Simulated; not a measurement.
# CH₇GaN₂O: single points with varied inputs

Aim: run CH₇GaN₂O under a spread of inputs, and see what each costs and gives.

Program: an electronic-structure code, Gaussian basis. Level of theory: the settings change from run to run. These are calculated values, not measurements.

**1. The geometry**

The geometry comes from an earlier relaxation with PBE0-D4 in a triple-zeta def2 set; it is a stationary point, not always the lowest conformer.

SMILES `C[O][Ga]([NH2])[NH2]`, 12 atoms, charge 0, spin multiplicity 1.

Atoms are counted from 1 here; the program's logs count them from 0.

Bond lengths: C1–O2 1.401 Å, C1–H6 1.095 Å, C1–H7 1.099 Å, C1–H8 1.099 Å, O2–Ga3 1.787 Å, Ga3–N4 1.818 Å, Ga3–N5 1.813 Å, N4–H9 1.006 Å, N4–H10 1.006 Å, N5–H11 1.006 Å, N5–H12 1.007 Å. Angles: O2–C1–H6 108.8°, O2–C1–H7 112.4°, O2–C1–H8 112.8°, H6–C1–H7 107.4°, H6–C1–H8 107.4°, H7–C1–H8 107.7°, C1–O2–Ga3 121.9°, O2–Ga3–N4 119.1°, O2–Ga3–N5 115.7°, N4–Ga3–N5 125.1°, Ga3–N4–H9 121.4°, Ga3–N4–H10 120.3°, H9–N4–H10 110.9°, Ga3–N5–H11 121.0°, Ga3–N5–H12 118.7°, H11–N5–H12 111.0°.

As a file:

```tsv
atom	x (Å)	y (Å)	z (Å)
C1	-1.3554	0.3123	1.5746
O2	-1.0326	-0.5965	0.5585
Ga3	0.3312	-0.3165	-0.5613
N4	1.2673	1.2374	-0.4449
N5	0.6633	-1.6485	-1.7451
H6	-2.2834	-0.0123	2.0560
H7	-0.5813	0.3632	2.3531
H8	-1.5191	1.3317	1.1979
H9	2.1661	1.3419	-0.8847
H10	1.2027	1.8083	0.3812
H11	1.1876	-1.4751	-2.5860
H12	-0.0463	-2.3459	-1.8993
```

**2. revPBE/def2-TZVPD**

This run has D4 dispersion, the search for lower states set to light.

in.yaml

```yaml
crystal:
  periodic: [false, false, false]
  atoms:
    - {symbol: C, position_ang: [-1.355449, 0.312254, 1.574594]}
    - {symbol: O, position_ang: [-1.032601, -0.596460, 0.558463]}
    - {symbol: Ga, position_ang: [0.331220, -0.316457, -0.561265]}
    - {symbol: N, position_ang: [1.267299, 1.237422, -0.444880]}
    - {symbol: N, position_ang: [0.663279, -1.648477, -1.745088]}
    - {symbol: H, position_ang: [-2.283440, -0.012314, 2.056019]}
    - {symbol: H, position_ang: [-0.581301, 0.363180, 2.353082]}
    - {symbol: H, position_ang: [-1.519129, 1.331654, 1.197935]}
    - {symbol: H, position_ang: [2.166113, 1.341875, -0.884718]}
    - {symbol: H, position_ang: [1.202666, 1.808348, 0.381247]}
    - {symbol: H, position_ang: [1.187643, -1.475092, -2.586030]}
    - {symbol: H, position_ang: [-0.046300, -2.345942, -1.899338]}
basis:
  gaussian: {orbitals: def2-TZVPD}
hamiltonian: {xc: {name: revPBE}, dispersion: d4}
scf: {lower_state_search: light}
```

Launch:

```
$ dft run in.yaml --threads 4 --pin off --events-out ev --progress --plain --max-ram 10444MiB
```

Output:

```text
Functional definition: revPBE
  name "revPBE"
  cite "Zhang & Yang, Phys. Rev. Lett. 80, 890 (1998) doi:10.1103/PhysRevLett.80.890"
  cite "Perdew, Burke & Ernzerhof, Phys. Rev. Lett. 77, 3865 (1996) doi:10.1103/PhysRevLett.77.3865"
  parameter kappa = 1.245
  parameter beta = 0.06672455060314922
  exchange = pbe_x(kappa = kappa, mu = beta*pi^2/3)
  correlation = pbe_c(beta = beta)
1449 factors; their error is unknown
mean field evaluation 1: about -58527.0647 eV, gradient 1.2e2 eV
mean field evaluation 2: about -58404.5028 eV, gradient 2.4e2 eV
mean field evaluation 4: about -58551.8279 eV, gradient 4.0e1 eV
mean field evaluation 8: about -58554.6272 eV, gradient 5.7e-1 eV
mean field evaluation 16: about -58554.5856 eV, gradient 4.6e-4 eV
mean field -58554.58561798 eV, -2151.8413317372 hartree, gradient 1.3e-5 eV, S^2 0.000000; 0 other end points of the search recorded, 0 dependent functions left out
reference -58554.58569166 eV, -2151.8413344449 hartree; 33, 33 occupied and 235, 235 virtual orbitals, 1449 factors
Total energy: -58555.25523564 eV, -2151.8659397323 hartree
```

Run time: 6.5 s. Hardware: 4 threads of Intel Xeon at 2.50GHz, shared host.

**3. PBE0-DH/6-31G***

This run has high accuracy.

Edit in.yaml of step 2 so:

```diff
@@ -16,4 +16,4 @@
 basis:
-  gaussian: {orbitals: def2-TZVPD}
-hamiltonian: {xc: {name: revPBE}, dispersion: d4}
-scf: {lower_state_search: light}
+  gaussian: {orbitals: "6-31G*"}
+hamiltonian: {xc: {name: PBE0-DH}}
+accuracy: high
```

The command is unchanged.

Output (excerpt; [...] marks lines left out):

```text
Functional definition: PBE0-DH
  name "PBE0-DH"
  cite "Brémond & Adamo, J. Chem. Phys. 135, 024106 (2011) doi:10.1063/1.3604569"
  cite "Perdew, Burke & Ernzerhof, Phys. Rev. Lett. 77, 3865 (1996) doi:10.1103/PhysRevLett.77.3865"
[...]
2438 factors; integrals over basis functions are off by at most 9.6e-9 eV
[...]
mean field -58528.49338620 eV, -2150.8824599053 hartree, gradient 1.7e-8 eV, S^2 0.000000; 0 other end points of the search recorded, 0 dependent functions left out
13 core orbitals not correlated: weight in the atoms' cores, before any rotation towards them, 1.000 or more for the frozen orbitals, at most 0.000 for the correlated occupied ones
reference -58528.49338868 eV, -2150.8824599961 hartree; 20, 20 occupied and 76, 76 virtual orbitals, 2438 factors
second order -29.79798576 eV of doubles, -0.00000000 eV of singles
Total energy: -58532.21813690 eV, -2151.0193419685 hartree
```

It took 12 s on 4 threads of Intel Xeon at 2.50GHz, shared host; peak memory 0.51 GiB.

**4. SVWN5/aug-cc-pVDZ**

Set apart from the defaults: charge -1, multiplicity 2, restricted open-shell orbitals, atoms shaken by 0.15 Å, finite nuclei.

in.yaml

```yaml
crystal:
  periodic: [false, false, false]
  atoms:
    - {symbol: C, position_ang: [-1.119224, 0.402701, 1.282755]}
    - {symbol: O, position_ang: [-0.945002, -0.685078, 0.426010]}
    - {symbol: Ga, position_ang: [0.408816, -0.401233, -0.735561]}
    - {symbol: N, position_ang: [1.293664, 1.348966, -0.564762]}
    - {symbol: N, position_ang: [0.922360, -1.671442, -1.879272]}
    - {symbol: H, position_ang: [-2.151921, -0.202122, 1.951253]}
    - {symbol: H, position_ang: [-0.539011, 0.190646, 2.205465]}
    - {symbol: H, position_ang: [-1.223908, 1.216544, 1.235238]}
    - {symbol: H, position_ang: [2.161337, 1.578953, -0.808317]}
    - {symbol: H, position_ang: [1.019320, 1.729407, 0.358515]}
    - {symbol: H, position_ang: [1.337859, -1.603868, -2.590567]}
    - {symbol: H, position_ang: [0.239449, -2.310474, -2.036832]}
basis:
  gaussian: {orbitals: aug-cc-pVDZ, nuclear_model: gaussian}
total_charge: -1
magnetization: {spin_polarized: false, initial_magnetization: 1}
hamiltonian: {xc: {name: SVWN5}}
output: {forces: true}
```

The command is unchanged.

Output (excerpt; [...] marks lines left out):

```text
Functional definition: SVWN5
  name "SVWN5"
  cite "Dirac, Proc. Camb. Phil. Soc. 26, 376 (1930) doi:10.1017/S0305004100016108"
  cite "Slater, Phys. Rev. 81, 385 (1951) doi:10.1103/PhysRev.81.385"
  cite "Vosko, Wilk & Nusair, Can. J. Phys. 58, 1200 (1980) doi:10.1139/p80-159"
[...]
1761 factors; their error is unknown
[...]
mean field -58419.86648741 eV, -2146.8904950045 hartree, gradient 1.9e-5 eV, S^2 0.750000; 10 other end points of the search recorded, 0 dependent functions left out
[...]
reference -58419.86654632 eV, -2146.8904971694 hartree; 34, 33 occupied and 157, 158 virtual orbitals, 1761 factors
Total energy: -58419.86654632 eV, -2146.8904971694 hartree
Atom 0 at    -1.119224     0.402701     1.282755 Å, force    -0.359830   -25.840473     6.403829 eV/Å
Atom 1 at    -0.945002    -0.685078     0.426010 Å, force     0.474419     1.021670    -1.420420 eV/Å
Atom 2 at     0.408816    -0.401233    -0.735561 Å, force     1.522658     2.368343    -0.099514 eV/Å
Atom 3 at     1.293664     1.348966    -0.564762 Å, force    -6.653470    -2.695344     1.863241 eV/Å
Atom 4 at     0.922360    -1.671442    -1.879272 Å, force    -5.798649     0.034124    13.888947 eV/Å
Atom 5 at    -2.151921    -0.202122     1.951253 Å, force     1.634925     2.464999    -1.456387 eV/Å
Atom 6 at    -0.539011     0.190646     2.205465 Å, force     0.926862     0.454530     0.009669 eV/Å
Atom 7 at    -1.223908     1.216544     1.235238 Å, force    -3.085926    21.922018    -3.106920 eV/Å
Atom 8 at     2.161337     1.578953    -0.808317 Å, force     5.305002     1.112371    -1.499799 eV/Å
Atom 9 at     1.019320     1.729407     0.358515 Å, force     0.320938     0.150590    -0.228287 eV/Å
Atom 10 at     1.337859    -1.603868    -2.590567 Å, force     8.885624     2.120848   -14.026974 eV/Å
Atom 11 at     0.239449    -2.310474    -2.036832 Å, force    -3.172553    -3.113675    -0.327385 eV/Å
Dipole moment:    -0.324294     0.230922     0.627513 e Å
```

Wall time 15 s (4 threads of Intel Xeon at 2.50GHz, shared host).

Largest force 26.625 eV/Å.

**5. HF/aug-cc-pVTZ**

This run has density fitting with def2-universal-jkfit, the search for lower states set to light.

in.yaml

```yaml
crystal:
  periodic: [false, false, false]
  atoms:
    - {symbol: C, position_ang: [-1.355449, 0.312254, 1.574594]}
    - {symbol: O, position_ang: [-1.032601, -0.596460, 0.558463]}
    - {symbol: Ga, position_ang: [0.331220, -0.316457, -0.561265]}
    - {symbol: N, position_ang: [1.267299, 1.237422, -0.444880]}
    - {symbol: N, position_ang: [0.663279, -1.648477, -1.745088]}
    - {symbol: H, position_ang: [-2.283440, -0.012314, 2.056019]}
    - {symbol: H, position_ang: [-0.581301, 0.363180, 2.353082]}
    - {symbol: H, position_ang: [-1.519129, 1.331654, 1.197935]}
    - {symbol: H, position_ang: [2.166113, 1.341875, -0.884718]}
    - {symbol: H, position_ang: [1.202666, 1.808348, 0.381247]}
    - {symbol: H, position_ang: [1.187643, -1.475092, -2.586030]}
    - {symbol: H, position_ang: [-0.046300, -2.345942, -1.899338]}
basis:
  gaussian: {orbitals: aug-cc-pVTZ, fitting: {mean_field: def2-universal-jkfit}}
hamiltonian: {xc: {name: HF}}
scf: {lower_state_search: light}
```

Launched as before.

Output:

```text
Functional definition: HF
  name "HF"
  cite "Fock, Z. Phys. 61, 126 (1930) doi:10.1007/BF01340294"
  parent pbe
  exchange = exact_x
  correlation = 0
698 factors; integrals over basis functions are off by at most 9.5e-1 eV
mean field evaluation 1: about -58474.3660 eV, gradient 6.0e1 eV
mean field evaluation 2: about -58478.9090 eV, gradient 3.6e1 eV
mean field evaluation 4: about -58481.2530 eV, gradient 1.6e0 eV
mean field -58481.26030550 eV, -2149.1466762053 hartree, gradient 6.7e-5 eV, S^2 0.000000; 0 other end points of the search recorded, 0 dependent functions left out
reference -58481.26030550 eV, -2149.1466762053 hartree; 33, 33 occupied and 371, 371 virtual orbitals, 698 factors
Total energy: -58481.26030550 eV, -2149.1466762053 hartree
```

It took 8 s on 4 threads of Intel Xeon at 2.50GHz, shared host; peak memory 0.88 GiB.

**6. r2SCANh/cc-pVDZ**

This run has multiplicity 3, atoms shaken by 0.15 Å, density fitting with def2-universal-jkfit, high accuracy.

in.yaml

```yaml
crystal:
  periodic: [false, false, false]
  atoms:
    - {symbol: C, position_ang: [-1.265916, 0.202981, 1.858985]}
    - {symbol: O, position_ang: [-0.885713, -0.558718, 0.629285]}
    - {symbol: Ga, position_ang: [0.408201, -0.150814, -0.391409]}
    - {symbol: N, position_ang: [1.131049, 1.169842, -0.354561]}
    - {symbol: N, position_ang: [0.629148, -1.531642, -1.808792]}
    - {symbol: H, position_ang: [-2.157526, -0.145237, 1.931152]}
    - {symbol: H, position_ang: [-0.655218, 0.030518, 2.457550]}
    - {symbol: H, position_ang: [-1.595659, 1.306319, 0.902515]}
    - {symbol: H, position_ang: [2.053755, 1.387096, -0.821957]}
    - {symbol: H, position_ang: [1.177196, 1.793479, 0.454700]}
    - {symbol: H, position_ang: [0.997175, -1.712889, -2.760856]}
    - {symbol: H, position_ang: [-0.030823, -2.191967, -1.788897]}
basis:
  gaussian: {orbitals: cc-pVDZ, fitting: {mean_field: def2-universal-jkfit}}
magnetization: {spin_polarized: true, initial_magnetization: 2}
hamiltonian: {xc: {name: r2SCANh}}
accuracy: high
output: {forces: true}
```

The command is unchanged.

Output (excerpt; [...] marks lines left out):

```text
Functional definition: r2SCANh
  name "r2SCANh"
  cite "Bursch, Neugebauer, Ehlert & Grimme, J. Chem. Phys. 156, 134105 (2022) doi:10.1063/5.0086040"
  cite "Furness, Kaplan, Ning, Perdew & Sun, J. Phys. Chem. Lett. 11, 8208 (2020) doi:10.1021/acs.jpclett.0c02405"
  cite "Furness, Kaplan, Ning, Perdew & Sun, J. Phys. Chem. Lett. 11, 9248 (2020) doi:10.1021/acs.jpclett.0c03077"
  parent r2scan
[...]
698 factors; integrals over basis functions are off by at most 3.8e-1 eV
[...]
mean field -58541.58628246 eV, -2151.3636149680 hartree, gradient 6.4e-8 eV, S^2 2.008881; 3 other end points of the search recorded, 0 dependent functions left out
[...]
reference -58541.58628582 eV, -2151.3636150913 hartree; 34, 32 occupied and 84, 86 virtual orbitals, 698 factors
Total energy: -58541.58628582 eV, -2151.3636150913 hartree
[...]
Atom 2 at     0.408201    -0.150814    -0.391409 Å, force    -4.508294   -14.019100    -5.434936 eV/Å
Atom 3 at     1.131049     1.169842    -0.354561 Å, force    10.181966    14.573219     0.402696 eV/Å
Atom 4 at     0.629148    -1.531642    -1.808792 Å, force     2.840138     3.741095     0.578291 eV/Å
Atom 5 at    -2.157526    -0.145237     1.931152 Å, force    -6.841322    -1.488233     1.551194 eV/Å
Atom 6 at    -0.655218     0.030518     2.457550 Å, force    10.801891    -2.504840    10.776670 eV/Å
Atom 7 at    -1.595659     1.306319     0.902515 Å, force    -0.403364     1.620423    -2.590496 eV/Å
Atom 8 at     2.053755     1.387096    -0.821957 Å, force    -1.479337    -0.518761     0.305381 eV/Å
Atom 9 at     1.177196     1.793479     0.454700 Å, force    -0.526536    -0.141646    -0.189006 eV/Å
Atom 10 at     0.997175    -1.712889    -2.760856 Å, force     0.418320     1.263655     0.933432 eV/Å
Atom 11 at    -0.030823    -2.191967    -1.788897 Å, force    -3.786039    -3.415168     0.831890 eV/Å
Dipole moment:     0.499293     0.056934     0.149232 e Å
```

Wall time 27 s (4 threads of Intel Xeon at 2.50GHz, shared host); peak memory 0.6 GiB.

Largest force 17.782 eV/Å, dipole 2.52 D, ⟨S²⟩ 2.009.

**7. wPBEh/def2-TZVPP**

in.yaml

```yaml
crystal:
  periodic: [false, false, false]
  atoms:
    - {symbol: C, position_ang: [-1.355449, 0.312254, 1.574594]}
    - {symbol: O, position_ang: [-1.032601, -0.596460, 0.558463]}
    - {symbol: Ga, position_ang: [0.331220, -0.316457, -0.561265]}
    - {symbol: N, position_ang: [1.267299, 1.237422, -0.444880]}
    - {symbol: N, position_ang: [0.663279, -1.648477, -1.745088]}
    - {symbol: H, position_ang: [-2.283440, -0.012314, 2.056019]}
    - {symbol: H, position_ang: [-0.581301, 0.363180, 2.353082]}
    - {symbol: H, position_ang: [-1.519129, 1.331654, 1.197935]}
    - {symbol: H, position_ang: [2.166113, 1.341875, -0.884718]}
    - {symbol: H, position_ang: [1.202666, 1.808348, 0.381247]}
    - {symbol: H, position_ang: [1.187643, -1.475092, -2.586030]}
    - {symbol: H, position_ang: [-0.046300, -2.345942, -1.899338]}
basis:
  gaussian: {orbitals: def2-TZVPP}
hamiltonian: {xc: {name: wPBEh}}
```

The command is unchanged.

Output (excerpt; [...] marks lines left out):

```text
Functional definition: wPBEh
  name "wPBEh"
  cite "Heyd, Scuseria & Ernzerhof, J. Chem. Phys. 118, 8207 (2003) doi:10.1063/1.1564060"
  cite "Krukau, Vydrov, Izmaylov & Scuseria, J. Chem. Phys. 125, 224106 (2006) doi:10.1063/1.2404663"
  cite "Heyd & Scuseria, J. Chem. Phys. 120, 7274 (2004) doi:10.1063/1.1668634"
  cite "Ernzerhof & Perdew, J. Chem. Phys. 109, 3313 (1998) doi:10.1063/1.476928"
  cite "Perdew, Burke & Ernzerhof, Phys. Rev. Lett. 77, 3865 (1996) doi:10.1103/PhysRevLett.77.3865"
  parent pbe
[...]
1467 factors; their error is unknown
127 factors; integrals over basis functions are off by at most 3.4e-7 eV
[...]
mean field -58547.04501876 eV, -2151.5642198270 hartree, gradient 1.3e-5 eV, S^2 0.000000; 0 other end points of the search recorded, 0 dependent functions left out
reference -58547.04506499 eV, -2151.5642215258 hartree; 33, 33 occupied and 237, 237 virtual orbitals, 1467 factors
Total energy: -58547.04506499 eV, -2151.5642215258 hartree
```

Wall time 10 s (4 threads of Intel Xeon at 2.50GHz, shared host); peak memory 0.63 GiB.

**8. B3LYP/def2-TZVP**

Edit in.yaml of step 7 so:

```diff
@@ -16,3 +16,3 @@
 basis:
-  gaussian: {orbitals: def2-TZVPP}
-hamiltonian: {xc: {name: wPBEh}}
+  gaussian: {orbitals: def2-TZVP}
+hamiltonian: {xc: {name: B3LYP}}
```

Launched as before.

Output (excerpt; [...] marks lines left out):

```text
Functional definition: B3LYP
  name "B3LYP"
  cite "Stephens, Devlin, Chabalowski & Frisch, J. Phys. Chem. 98, 11623 (1994) doi:10.1021/j100096a001"
  cite "Becke, Phys. Rev. A 38, 3098 (1988) doi:10.1103/PhysRevA.38.3098"
  cite "Lee, Yang & Parr, Phys. Rev. B 37, 785 (1988) doi:10.1103/PhysRevB.37.785"
  cite "Vosko, Wilk & Nusair, Can. J. Phys. 58, 1200 (1980) doi:10.1139/p80-159"
[...]
1352 factors; their error is unknown
[...]
mean field -58561.89100345 eV, -2152.1097997012 hartree, gradient 5.9e-5 eV, S^2 0.000000; 0 other end points of the search recorded, 0 dependent functions left out
reference -58561.89129299 eV, -2152.1098103418 hartree; 33, 33 occupied and 181, 181 virtual orbitals, 1352 factors
Total energy: -58561.89129299 eV, -2152.1098103418 hartree
```

Wall time 6 s (4 threads of Intel Xeon at 2.50GHz, shared host).

**9. B3LYP5/cc-pVTZ-DK**

Set apart from the defaults: a grid of angular degree 23.

Edit in.yaml of step 8 so:

```diff
@@ -16,3 +16,3 @@
 basis:
-  gaussian: {orbitals: def2-TZVP}
-hamiltonian: {xc: {name: B3LYP}}
+  gaussian: {orbitals: cc-pVTZ-DK, final_grid: {core_spheres: 8, valence_spheres: 7, degree: 23}}
+hamiltonian: {xc: {name: B3LYP5}}
```

Same command.

Output (excerpt; [...] marks lines left out):

```text
Functional definition: B3LYP5
  name "B3LYP5"
  cite "Stephens, Devlin, Chabalowski & Frisch, J. Phys. Chem. 98, 11623 (1994) doi:10.1021/j100096a001"
  cite "Becke, Phys. Rev. A 38, 3098 (1988) doi:10.1103/PhysRevA.38.3098"
  cite "Lee, Yang & Parr, Phys. Rev. B 37, 785 (1988) doi:10.1103/PhysRevB.37.785"
  cite "Vosko, Wilk & Nusair, Can. J. Phys. 58, 1200 (1980) doi:10.1139/p80-159"
[...]
1517 factors; their error is unknown
[...]
mean field -59075.97639059 eV, -2171.0020892190 hartree, gradient 4.9e-5 eV, S^2 0.000000; 0 other end points of the search recorded, 0 dependent functions left out
reference -59075.97668549 eV, -2171.0021000567 hartree; 33, 33 occupied and 228, 228 virtual orbitals, 1517 factors
Total energy: -59075.97668549 eV, -2171.0021000567 hartree
Relativity: scalar
```

Run time: 6.5 s. Hardware: 4 threads of Intel Xeon at 2.50GHz, shared host; peak memory 0.56 GiB.

**10. PBE/def2-SVP**

Set apart from the defaults: atoms shaken by 0.15 Å, the search for lower states set to full.

in.yaml

```yaml
crystal:
  periodic: [false, false, false]
  atoms:
    - {symbol: C, position_ang: [-1.353888, 0.371776, 1.589760]}
    - {symbol: O, position_ang: [-0.865919, -0.291869, 0.802601]}
    - {symbol: Ga, position_ang: [0.331462, -0.166158, -0.387257]}
    - {symbol: N, position_ang: [1.342544, 1.175556, -0.314128]}
    - {symbol: N, position_ang: [0.549219, -1.624245, -1.967038]}
    - {symbol: H, position_ang: [-2.368911, -0.147501, 2.205335]}
    - {symbol: H, position_ang: [-0.434973, 0.426445, 2.321194]}
    - {symbol: H, position_ang: [-1.350907, 1.135728, 1.201092]}
    - {symbol: H, position_ang: [2.063101, 1.563044, -0.654729]}
    - {symbol: H, position_ang: [1.140106, 1.545118, 0.392844]}
    - {symbol: H, position_ang: [1.195490, -1.444412, -2.469138]}
    - {symbol: H, position_ang: [-0.174503, -2.372068, -1.712738]}
basis:
  gaussian: {orbitals: def2-SVP}
hamiltonian: {xc: {name: PBE}}
scf: {lower_state_search: full}
output: {forces: true}
```

The command is unchanged.

Output (excerpt; [...] marks lines left out):

```text
Functional definition: PBE
  name "PBE"
  cite "Perdew, Burke & Ernzerhof, Phys. Rev. Lett. 77, 3865 (1996) doi:10.1103/PhysRevLett.77.3865"
  parent pbe
[...]
1406 factors; their error is unknown
[...]
mean field -58520.56475620 eV, -2150.5910881270 hartree, gradient 3.1e-5 eV, S^2 0.000000; 2 other end points of the search recorded, 0 dependent functions left out
[...]
reference -58520.56479614 eV, -2150.5910895947 hartree; 33, 33 occupied and 90, 90 virtual orbitals, 1406 factors
Total energy: -58520.56479614 eV, -2150.5910895947 hartree
Atom 0 at    -1.353888     0.371776     1.589760 Å, force    -5.488451    -4.902780    21.595765 eV/Å
Atom 1 at    -0.865919    -0.291869     0.802601 Å, force     5.823427   -15.413668   -14.549344 eV/Å
Atom 2 at     0.331462    -0.166158    -0.387257 Å, force     0.316004    -5.969737    -5.854604 eV/Å
Atom 3 at     1.342544     1.175556    -0.314128 Å, force    -0.890418    -7.522670    -9.594742 eV/Å
Atom 4 at     0.549219    -1.624245    -1.967038 Å, force   -14.123626    -1.083792    13.513718 eV/Å
Atom 5 at    -2.368911    -0.147501     2.205335 Å, force     1.921318     1.774678    -1.277975 eV/Å
Atom 6 at    -0.434973     0.426445     2.321194 Å, force    -1.688174     1.211755     1.966780 eV/Å
Atom 7 at    -1.350907     1.135728     1.201092 Å, force    -2.660923    17.212891    -5.567483 eV/Å
Atom 8 at     2.063101     1.563044    -0.654729 Å, force     7.357994     3.386736    -4.135092 eV/Å
Atom 9 at     1.140106     1.545118     0.392844 Å, force    -4.006899     8.177595    14.734118 eV/Å
Atom 10 at     1.195490    -1.444412    -2.469138 Å, force    11.219173     2.059187    -9.268072 eV/Å
Atom 11 at    -0.174503    -2.372068    -1.712738 Å, force     2.220575     1.069805    -1.563070 eV/Å
Dipole moment:     0.293578     0.247081    -0.069363 e Å
```

It took 6 s on 4 threads of Intel Xeon at 2.50GHz, shared host.

Largest force 22.815 eV/Å, dipole 1.87 D.

**11. All runs side by side**

```tsv
level	charge	multiplicity	geometry	functions	energy (eV)	time
revPBE/def2-TZVPD	0	1	relaxed	268	-58555.255	6.5 s
PBE0-DH/6-31G*	0	1	relaxed	109	-58532.218	12 s
SVWN5/aug-cc-pVDZ	-1	2	shaken	191	-58419.867	15 s
HF/aug-cc-pVTZ	0	1	relaxed	404	-58481.260	8 s
r2SCANh/cc-pVDZ	0	3	shaken	118	-58541.586	27 s
wPBEh/def2-TZVPP	0	1	relaxed	270	-58547.045	10 s
B3LYP/def2-TZVP	0	1	relaxed	214	-58561.891	6 s
B3LYP5/cc-pVTZ-DK	0	1	relaxed	261	-59075.977	6.5 s
PBE/def2-SVP	0	1	shaken	123	-58520.565	6 s
```

**12. Results**

| quantity | value |
| --- | --- |
| runs | 9 |
| quickest | B3LYP/def2-TZVP, 6 s |
| slowest | r2SCANh/cc-pVDZ, 27 s |
| spread of total energies, same state and geometry | 594.7 eV |

What this shows: Run time spans a factor of 4, from B3LYP/def2-TZVP to r2SCANh/cc-pVDZ. The jobs differ in tasks and options as well as level. The totals spread over 595 eV; they can't be compared across methods or bases. Some of these runs are scalar-relativistic and others not, which shifts the totals of all-electron atoms past neon by eV; core potentials, where a basis has them, take the core out of the total altogether.
